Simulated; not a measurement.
# GaP: under pressure

This session takes GaP and sets out to follow cell and modes under pressure.

Computed with an electronic-structure code (DFT LDA, scalar-relativistic, plane waves, PAW, unless a step's input says otherwise).

4 further runs of the same task are left out: 4 set aside as unsound or not needed.

## (1) The starting structure

The structure is cubic, space group F-43m (No. 216). The conventional cell has a = 5.391 Å, b = 5.391 Å, c = 5.391 Å, α = 90.00°, β = 90.00°, γ = 90.00°. Around Ga (site symmetry -43m) lie 4 P at 2.33 Å. P (site symmetry -43m) has 4 Ga at 2.33 Å as nearest neighbours.

Coordinates:

```cif
data_structure
_symmetry_space_group_name_H-M 'F-43m'
_symmetry_Int_Tables_number 216
_cell_length_a 5.3913
_cell_length_b 5.3913
_cell_length_c 5.3913
_cell_angle_alpha 90.000
_cell_angle_beta 90.000
_cell_angle_gamma 90.000
_cell_volume 156.70
loop_
_atom_site_label
_atom_site_type_symbol
_atom_site_symmetry_multiplicity
_atom_site_Wyckoff_symbol
_atom_site_fract_x
_atom_site_fract_y
_atom_site_fract_z
_atom_site_occupancy
Ga1 Ga 4 a 0.00000 0.00000 0.00000 1
P1 P 4 c 0.25000 0.25000 0.25000 1
```

This cell was relaxed beforehand with the same method: volume 19.59 Å³/atom, gap on the mesh 1.43 eV.

## (2) The cell under 2 GPa

What is minimised here is the enthalpy; the energy can go up as the cell is squeezed.

File input.yaml:

```yaml
crystal:
  lattice:
    - [0.0, 2.6956501129, 2.6956501129]
    - [2.6956501129, 0.0, 2.6956501129]
    - [2.6956501129, 2.6956501129, 0.0]
  atoms:
    - { symbol: Ga, position: [0.0, 0.0, 0.0] }
    - { symbol: P, position: [0.75, 0.75, 0.75] }
basis:
  ecutwfc: 420
kpoints:
  mp_grid: { grid: [8, 8, 8] }
hamiltonian:
  xc: lda
scf:
  occupations: { method: fixed }
output:
  forces: true
  stress: true
  eigenvalues: true
relax:
  adjacent_minimum: "off"
  f_tol: 0.001
  max_steps: 60
  cell: { stress_tol: 0.02, p_target: 2.0 }
```

Launch:

```bash
$ dft run input.yaml --threads 1 --pin off --max-ram 3072MiB --backend cpu --events-out ev --progress --plain --runs-dir out
```

Output:

```text
Warning: RAYON_NUM_THREADS=1 ignored (pool sized by the plan → 1); use --threads N
Engine: dft, x86_64-unknown-linux-gnu
Pseudopotentials: kind: paw
Pseudopotential: Ga, paw, valence charge 13, recommended cutoff 420 eV (normal), Ga.paw
Pseudopotential: P, paw, valence charge 5, recommended cutoff 420 eV (normal), P.paw
Functional definition: SPW92
  exchange = slater_x
  correlation = pw_c
Crystal: 2 atoms, lattice volume = 39.176 Å³
Basis set: ecut = 420 eV, 749 PW (Γ)
Bands: 13, of which v1, the nominal top of the filled ones, is band 9 counted from 1 (8 counted from 0)
Symmetry: 24 space group operations
Space group: F-43m (ITA 216), of the structure as read, at distance tolerance 3.4e-5 Å
k-points: 29 of 512 (time reversal used)
Non-local potential: Ga, projectors of the file, l = 0: 2, l = 1: 2, l = 2: 3, l = 3: 1
Non-local potential: P, projectors of the file, l = 0: 2, l = 1: 2, l = 2: 2
PAW form: soft (Blöchl's): semilocal exchange-correlation on the pseudo side does not see the compensation charge
PAW frozen core: Ga, regenerated for the run's functional, and the local potential with it (the file was generated under x = pbe(κ = 0.804, μ = 0.2195149727645171), c = pbe(β = 0.06672455060314922))
PAW frozen core: P, regenerated for the run's functional, and the local potential with it (the file was generated under x = pbe(κ = 0.804, μ = 0.2195149727645171), c = pbe(β = 0.06672455060314922))
PAW one-centre angular grid: Ga, 590 points (default); XC on 64 Gauss nodes
PAW one-centre angular grid: P, 110 points (default); XC on 64 Gauss nodes
Initial density: superposition of atomic densities (neutral atoms: chi_scale 0, normalization atom), corrected by the library's trained network
Initial wavefunctions: pseudopotential atomic-orbital guess
Functional: x = slater, c = lda
SCF iter   1: F=—  HF=-4433.771599 eV  |F-HF|=—  |Δ(HF+E_count)|=         —  Δρ=6.38e-3  dr2=1.57e-2  ethr=1.77e-3  ⟨swp⟩=5.0  Hψ=1993  notcnv=0  defer=50
preconditioner: auto → none  [insulator: Δε(μ)=1.372 eV  Ē_g=15.646 eV  n_scr=14 (ndim 8)  ℏωp=25.2 eV  f_vac=0.009  ε∞_Penn≈3.6]
SCF iter   2: F=—  HF=-4433.766048 eV  |F-HF|=—  |Δ(HF+E_count)|=   5.55e-3  Δρ=3.07e-3  dr2=1.57e-3  ethr=8.73e-5  ⟨swp⟩=2.8  Hψ=759  notcnv=0  defer=56
SCF iter   3: F=—  HF=-4433.765649 eV  |F-HF|=—  |Δ(HF+E_count)|=   3.98e-4  Δρ=9.71e-4  dr2=2.70e-4  ethr=8.70e-6  ⟨swp⟩=2.6  Hψ=729  notcnv=0  defer=56
SCF iter   4: F=—  HF=-4433.765550 eV  |F-HF|=—  |Δ(HF+E_count)|=   9.93e-5  Δρ=3.70e-4  dr2=2.36e-5  ethr=1.50e-6  ⟨swp⟩=2.0  Hψ=702  notcnv=0  defer=52
SCF iter   5: F=—  HF=-4433.765545 eV  |F-HF|=—  |Δ(HF+E_count)|=   5.26e-6  Δρ=1.94e-5  dr2=9.47e-8  ethr=1.31e-7  ⟨swp⟩=2.9  Hψ=645  notcnv=0  defer=46
SCF iter   6: F=-4433.765545 eV  HF=-4433.765545 eV  |F-HF|=5.20e-9  |Δ(HF+E_count)|=   1.47e-8  Δρ=4.00e-6  dr2=6.37e-9  ethr=5.26e-10  ⟨swp⟩=7.7  Hψ=2481  notcnv=0
SCF 1 converged in 6 iterations: F = -4433.765545 eV  dr2 = 6.37e-9
relax step   1: F+E_penalty+E_count = -4433.76554487 eV  Δ(F+E_penalty+E_count) = +0.000e0 eV  max|allowed force component| = 2.683e-16 eV/Å  Δτ_max = 0.0000 Å  P = -0.005 GPa  Ω = 39.176 Å³  (6 SCF iters, dr2 threshold 1.00e-7 eV, accepted)
Crystal: 2 atoms, lattice volume = 38.583 Å³
Initial density: handed on by an earlier stage of this run
Initial wavefunctions: those handed on with the density
iter 1 solved again at ethr=2.25e-6 eV; its pass at ethr=3.10e-3 eV (dr2=4.05e-4 eV) is discarded
SCF iter   1: F=—  HF=-4433.763310 eV  |F-HF|=—  |Δ(HF+E_count)|=         —  Δρ=9.16e-4  dr2=4.46e-4  ethr=2.25e-6  ⟨swp⟩=2.9  Hψ=2326  notcnv=0  defer=49
preconditioner: auto → none  [insulator: Δε(μ)=1.412 eV  Ē_g=15.696 eV  n_scr=14 (ndim 8)  ℏωp=25.4 eV  f_vac=0.001  ε∞_Penn≈3.6]
SCF iter   2: F=—  HF=-4433.763157 eV  |F-HF|=—  |Δ(HF+E_count)|=   1.53e-4  Δρ=3.26e-4  dr2=4.06e-5  ethr=2.25e-6  ⟨swp⟩=2.0  Hψ=550  notcnv=0  defer=51
SCF iter   3: F=—  HF=-4433.763147 eV  |F-HF|=—  |Δ(HF+E_count)|=   1.03e-5  Δρ=1.28e-4  dr2=5.52e-6  ethr=2.25e-7  ⟨swp⟩=2.9  Hψ=645  notcnv=0  defer=28
SCF iter   4: F=—  HF=-4433.763145 eV  |F-HF|=—  |Δ(HF+E_count)|=   1.83e-6  Δρ=3.48e-5  dr2=2.55e-7  ethr=3.07e-8  ⟨swp⟩=2.0  Hψ=635  notcnv=0  defer=28
SCF iter   5: F=-4433.763145 eV  HF=-4433.763145 eV  |F-HF|=1.15e-10  |Δ(HF+E_count)|=   1.77e-7  Δρ=1.04e-5  dr2=2.20e-8  ethr=1.11e-9  ⟨swp⟩=8.6  Hψ=2251  notcnv=0
SCF 2 converged in 5 iterations: F = -4433.763145 eV  dr2 = 2.20e-8
relax step   2: F+E_penalty+E_count = -4433.76314454 eV  Δ(F+E_penalty+E_count) = +2.400e-3 eV  max|allowed force component| = 1.342e-16 eV/Å  Δτ_max = 0.0000 Å  P = +1.420 GPa  Ω = 38.583 Å³  energy of the carried Pulay correction = +1.826e-4 eV  (5 SCF iters, dr2 threshold 2.00e-7 eV, accepted)
Crystal: 2 atoms, lattice volume = 38.347 Å³
iter 1 solved again at ethr=3.77e-7 eV; its pass at ethr=3.10e-3 eV (dr2=6.79e-5 eV) is discarded
SCF iter   1: F=—  HF=-4433.760714 eV  |F-HF|=—  |Δ(HF+E_count)|=         —  Δρ=3.75e-4  dr2=7.39e-5  ethr=3.77e-7  ⟨swp⟩=2.1  Hψ=2240  notcnv=0  defer=51
preconditioner: auto → none  [insulator: Δε(μ)=1.391 eV  Ē_g=15.726 eV  n_scr=14 (ndim 8)  ℏωp=25.4 eV  f_vac=0.001  ε∞_Penn≈3.6]
SCF iter   2: F=—  HF=-4433.760689 eV  |F-HF|=—  |Δ(HF+E_count)|=   2.50e-5  Δρ=1.34e-4  dr2=6.80e-6  ethr=3.77e-7  ⟨swp⟩=2.0  Hψ=486  notcnv=0  defer=51
SCF iter   3: F=—  HF=-4433.760687 eV  |F-HF|=—  |Δ(HF+E_count)|=   1.91e-6  Δρ=5.33e-5  dr2=9.41e-7  ethr=3.78e-8  ⟨swp⟩=2.9  Hψ=643  notcnv=0  defer=51
SCF iter   4: F=-4433.760687 eV  HF=-4433.760687 eV  |F-HF|=7.94e-8  |Δ(HF+E_count)|=   3.08e-7  Δρ=1.48e-5  dr2=4.40e-8  ethr=1.11e-9  ⟨swp⟩=8.8  Hψ=2396  notcnv=0
SCF 3 converged in 4 iterations: F = -4433.760687 eV  dr2 = 4.40e-8
relax step   3: F+E_penalty+E_count = -4433.76068660 eV  Δ(F+E_penalty+E_count) = +2.458e-3 eV  max|allowed force component| = 8.789e-17 eV/Å  Δτ_max = 0.0000 Å  P = +2.021 GPa  Ω = 38.347 Å³  energy of the carried Pulay correction = +2.561e-4 eV  (4 SCF iters, dr2 threshold 2.00e-7 eV, accepted)
Crystal: 2 atoms, lattice volume = 38.356 Å³
iter 1 solved again at ethr=6.75e-10 eV; its pass at ethr=3.10e-3 eV (dr2=1.22e-7 eV) is discarded
SCF iter   1: F=—  HF=-4433.760787 eV  |F-HF|=—  |Δ(HF+E_count)|=         —  Δρ=2.05e-5  dr2=1.31e-7  ethr=6.75e-10  ⟨swp⟩=2.0  Hψ=2140  notcnv=0
preconditioner: auto → none  [insulator: Δε(μ)=1.385 eV  Ē_g=15.727 eV  n_scr=14 (ndim 8)  ℏωp=25.4 eV  f_vac=0.002  ε∞_Penn≈3.6]
SCF iter   2: F=—  HF=-4433.760787 eV  |F-HF|=—  |Δ(HF+E_count)|=   5.84e-8  Δρ=5.21e-6  dr2=1.42e-8  ethr=6.75e-10  ⟨swp⟩=2.0  Hψ=638  notcnv=0
SCF iter   3: F=—  HF=-4433.760787 eV  |F-HF|=—  |Δ(HF+E_count)|=   7.99e-9  Δρ=3.22e-6  dr2=1.92e-9  ethr=7.87e-11  ⟨swp⟩=2.0  Hψ=636  notcnv=0
SCF iter   4: F=-4433.760787 eV  HF=-4433.760787 eV  |F-HF|=1.00e-11  |Δ(HF+E_count)|=  3.86e-10  Δρ=4.91e-7  dr2=4.67e-11  ethr=6.15e-12  ⟨swp⟩=5.9  Hψ=1922  notcnv=0
SCF 4 converged in 4 iterations: F = -4433.760787 eV  dr2 = 4.67e-11
relax step   4: F+E_penalty+E_count = -4433.76078719 eV  Δ(F+E_penalty+E_count) = -1.006e-4 eV  max|allowed force component| = 8.789e-17 eV/Å  Δτ_max = 0.0000 Å  P = +2.000 GPa  Ω = 38.356 Å³  energy of the carried Pulay correction = +2.535e-4 eV  (4 SCF iters, dr2 threshold 1.11e-9 eV, accepted)
Initial wavefunctions: pseudopotential atomic-orbital guess (no wavefunctions were taken with the density)
iter 1 solved again at ethr=1.60e-6 eV; its pass at ethr=3.10e-3 eV (dr2=2.88e-4 eV) is discarded
SCF iter   1: F=—  HF=-4433.760552 eV  |F-HF|=—  |Δ(HF+E_count)|=         —  Δρ=2.55e-5  dr2=4.46e-8  ethr=1.60e-6  ⟨swp⟩=2.9  Hψ=2979  notcnv=0  defer=55
eigensolver tolerance schedule: the retry pair's looser diagonalisation over-reported the residual by 6449.86 of it (diagonalisation noise at an unbounded share of the residual, at the tolerance the schedule requests for it); recorded, not acted on — ethr = c·dr2/N_el stays at c = 1.0e-1
preconditioner: auto → none  [insulator: Δε(μ)=1.386 eV  Ē_g=15.726 eV  n_scr=14 (ndim 8)  ℏωp=25.4 eV  f_vac=0.003  ε∞_Penn≈3.6]
SCF iter   2: F=—  HF=-4433.760551 eV  |F-HF|=—  |Δ(HF+E_count)|=   8.42e-7  Δρ=1.60e-5  dr2=2.71e-8  ethr=2.48e-10  ⟨swp⟩=3.2  Hψ=761  notcnv=0  defer=49
SCF iter   3: F=—  HF=-4433.760551 eV  |F-HF|=—  |Δ(HF+E_count)|=   1.30e-8  Δρ=3.49e-6  dr2=2.39e-9  ethr=1.51e-10  ⟨swp⟩=2.0  Hψ=591  notcnv=0  defer=49
SCF iter   4: F=—  HF=-4433.760551 eV  |F-HF|=—  |Δ(HF+E_count)|=   3.16e-9  Δρ=6.67e-7  dr2=1.16e-10  ethr=1.33e-11  ⟨swp⟩=2.0  Hψ=642  notcnv=0  defer=49
SCF iter   5: F=—  HF=-4433.760551 eV  |F-HF|=—  |Δ(HF+E_count)|=  2.82e-11  Δρ=2.57e-7  dr2=5.31e-12  ethr=1.00e-12  ⟨swp⟩=3.0  Hψ=698  notcnv=0  defer=49
SCF iter   6: F=-4433.760551 eV  HF=-4433.760551 eV  |F-HF|=9.09e-13  |Δ(HF+E_count)|=  3.64e-12  Δρ=3.16e-8  dr2=1.77e-13  ethr=1.00e-12  ⟨swp⟩=9.9  Hψ=2320  notcnv=0
SCF 5 converged in 6 iterations: F = -4433.760551 eV  dr2 = 1.77e-13
relax step   5: F+E_penalty+E_count = -4433.76055106 eV  Δ(F+E_penalty+E_count) = +2.361e-4 eV  max|allowed force component| = 5.089e-17 eV/Å  Δτ_max = 0.0000 Å  P = +1.995 GPa  Ω = 38.356 Å³  stress off target by 5.27e-3 GPa  SCF on the basis re-selected at this cell (its energy is not comparable with the rows above)  (6 SCF iters)
basis re-selected at this cell: Δ(F+E_penalty+E_count) = +2.361e-4 eV, ΔP = -0.005 GPa vs the last step (what re-selecting the basis moved, of the pressure what is left beyond the Pulay correction that the steps carried, after the strain that the cell walked since its last selection, with what the two solves' SCF thresholds leave and, on support functions, any second-order correction that the steps lacked; it is no measure of the basis error at this ecutwfc). This SCF's stress stands 5.27e-3 GPa from its target on what of the cell is left free (relax.cell.stress_tol is 2.00e-2 GPa) and its largest allowed force component is 5.09e-17 eV/Å (relax.f_tol is 1.00e-3 eV/Å): within both
SCF converged after 6 iterations
Free energy (F): -4433.760551 eV
Harris-Foulkes:  -4433.760551 eV  (|F-HF|=9.09e-13)
Internal energy: -4433.760551 eV  (E = F + TS)
E sigma→0 (E₀):  -4433.760551 eV
Fermi energy:    7.541390 eV
--- Per-component energies (eV) ---
  E_band       = -54.352365
  E_kinetic    = 188.401943
  E_local      = -2169.540460  (includes V_loc(G=0)·N_el)
  E_nonlocal   = 462.069478
  E_hartree    = 1003.587440
  E_xc         = -131.037350
  E_vxc        = -120.825796  (∫ρ·V_xc dr)
  E_paw        = -2452.632865  (= ΣΔE_a)
  E_vpaw       = -421.632265  (= ΣTr[D̂ρ^β])
  E_aug_tail   = -0.000131  (compensation charges beyond the density's cutoff)
  E_ewald      = -1336.454438
  E_core_change = 1.845831  (= ΣΔE_core)
  E_smearing   = -0.000000  (= −TS)
  E_closure    = 0.000000  (closes the sum)
  Σ components = -4433.760551   (vs F -4433.760551, Δ=0.00e0)
--- Forces (eV/Å), atoms counted from 1 ---
  atom   1  Ga    -0.00000000     0.00000000     0.00000000
  atom   2  P      0.00000000     0.00000000    -0.00000000
  max |Σ_I F_I| component: 3.70e-17 eV/Å
--- Stress (GPa, compression-positive) ---
        1.994735      -0.000000      -0.000000
       -0.000000       1.994735       0.000000
       -0.000000       0.000000       1.994735
  P = ⅓ Tr σ = 1.9947 GPa (19.947 kbar)
--- Band table (eV; the first three rows and the last of 29) ---
  k-point 0: bands = ["-7.2462", "-7.2462", "-7.2462", "-7.1306", "-7.1306", "-5.3964", "7.5414", "7.5414", "7.5414", "9.6003", "11.3103", "11.3103", "11.3103"]
  k-point 1: bands = ["-7.2629", "-7.2407", "-7.2407", "-7.1307", "-7.1307", "-5.1792", "5.8532", "7.2865", "7.2865", "10.1098", "11.6877", "11.6877", "12.0121"]
  k-point 2: bands = ["-7.2984", "-7.2289", "-7.2289", "-7.1292", "-7.1292", "-4.5623", "3.4804", "6.8163", "6.8163", "9.7155", "12.2134", "12.2134", "14.0008"]
  k-point 28: bands = ["-7.3581", "-7.2014", "-7.1766", "-7.1493", "-7.1205", "-2.0234", "0.6581", "3.6585", "3.7983", "12.1449", "12.5357", "13.5313", "13.6599"]
--- Relaxed structure (4 steps of the walk, 4 accepted, 1 SCFs on fresh bases) ---
  F+E_penalty+E_count = -4433.76055106 eV   max|allowed force component| = 5.089e-17 eV/Å   (the final SCF, on the basis selected at the relaxed cell)
  cell:  # Å, volume = 38.3556 Å³
    - [-4.458450528783641e-34, 2.6766985326691577, 2.6766985326691577]
    - [2.6766985326691577, 7.604842759096667e-33, 2.6766985326691577]
    - [2.6766985326691577, 2.6766985326691577, 7.846872930659207e-33]
  atoms:
    - { symbol: Ga, position: [1.3069565712095774e-33, -1.6639997287512074e-33, -1.2890951104883702e-33] }
    - { symbol: P, position: [0.7499999999999999, 0.7499999999999999, 0.7499999999999999] }
```

Wall time 2.8 s (1 thread of AMD EPYC 9R45 (Zen 5), shared host); peak memory 0.37 GiB.

Relaxation path:

| step | E - E(step 1) (eV/cell) | largest force component (eV/Å) | pressure (GPa) | volume (Å³) |
| --- | --- | --- | --- | --- |
| 1 | 0.0000 | 0.0000 | 0.00 | 39.18 |
| 2 | 0.0024 | 0.0000 | 1.42 | 38.58 |
| 3 | 0.0049 | 0.0000 | 2.02 | 38.35 |
| 4 | 0.0048 | 0.0000 | 2.00 | 38.36 |
| 5 | 0.0050 | 0.0000 | 1.99 | 38.36 |

Step 1 is the start. Step 5 repeats the geometry before it on a plane-wave basis chosen anew for that cell, so its energy need not be comparable with the rows above.

Lengths and angles in the start's conventional setting:

«Before» is this run's own start.

|  | before | after | change |
| --- | --- | --- | --- |
| a (Å) | 5.391 | 5.353 | -0.7 % |
| b (Å) | 5.391 | 5.353 | -0.7 % |
| c (Å) | 5.391 | 5.353 | -0.7 % |
| volume (Å³/atom) | 19.59 | 19.18 | -2.1 % |
| shortest distance (Å) | 2.335 | 2.318 | -0.7 % |
| space group (0.01 Å) | F-43m | F-43m | same |

Forces and stress were held to the start's 24 operations: a distortion of lower symmetry was not tested.

## (3) Changed: ecutwfc 550 eV, xc pbesol

File input.yaml:

```yaml
crystal:
  lattice:
    - [0.0, 2.6766985327, 2.6766985327]
    - [2.6766985327, 0.0, 2.6766985327]
    - [2.6766985327, 2.6766985327, 0.0]
  atoms:
    - { symbol: Ga, position: [0.0, 0.0, 0.0] }
    - { symbol: P, position: [0.75, 0.75, 0.75] }
basis:
  ecutwfc: "550 eV"
kpoints:
  mp_grid: { grid: [8, 8, 8] }
hamiltonian:
  xc: pbesol
scf:
  occupations: { method: fixed }
output:
  forces: true
  eigenvalues: true
  stress: true
```

Launch:

```bash
$ dft run input.yaml --threads 1 --pin off --max-ram 3072MiB --backend cpu --events-out ev --progress --plain --runs-dir out
```

Output (excerpt; [...] marks lines left out):

```text
Warning: RAYON_NUM_THREADS=1 ignored (pool sized by the plan → 1); use --threads N
[...]
[... 3 set-up lines as earlier in the session ...]
Functional definition: PBEsol
[...]
Crystal: 2 atoms, lattice volume = 38.356 Å³
[...]
  atom   1  Ga    -0.00000000     0.00000000     0.00000000
  atom   2  P      0.00000000    -0.00000000     0.00000000
[...]
--- Stress (GPa, compression-positive) ---
        4.464987       0.000000       0.000000
       -0.000000       4.464987       0.000000
       -0.000000       0.000000       4.464987
  P = ⅓ Tr σ = 4.4650 GPa (44.650 kbar)
--- Band table (eV; the first three rows and the last of 29) ---
  k-point 0: bands = ["-6.9650", "-6.9650", "-6.9650", "-6.8472", "-6.8472", "-5.2449", "7.6961", "7.6961", "7.6961", "9.8859", "11.4942", "11.4942", "11.4942"]
[...]
```

It took 0.78 s on 1 thread of AMD EPYC 9R45 (Zen 5), shared host; peak memory 0.38 GiB.

```tsv
run	ending	energy change	pressure (GPa)	gap (eV)	force (eV/Å)	cycles	time
step 2	converged	-	2.0	1.39	0.00	25	2.8 s
variant	converged	not comparable	4.5	1.40	0.00	6	0.78 s
```

After a change of functional the difference of the totals has no physical meaning; the pressure goes from 2.0 to 4.5 GPa. The cutoff changed too.

(Part 1 of 3 ends here.)
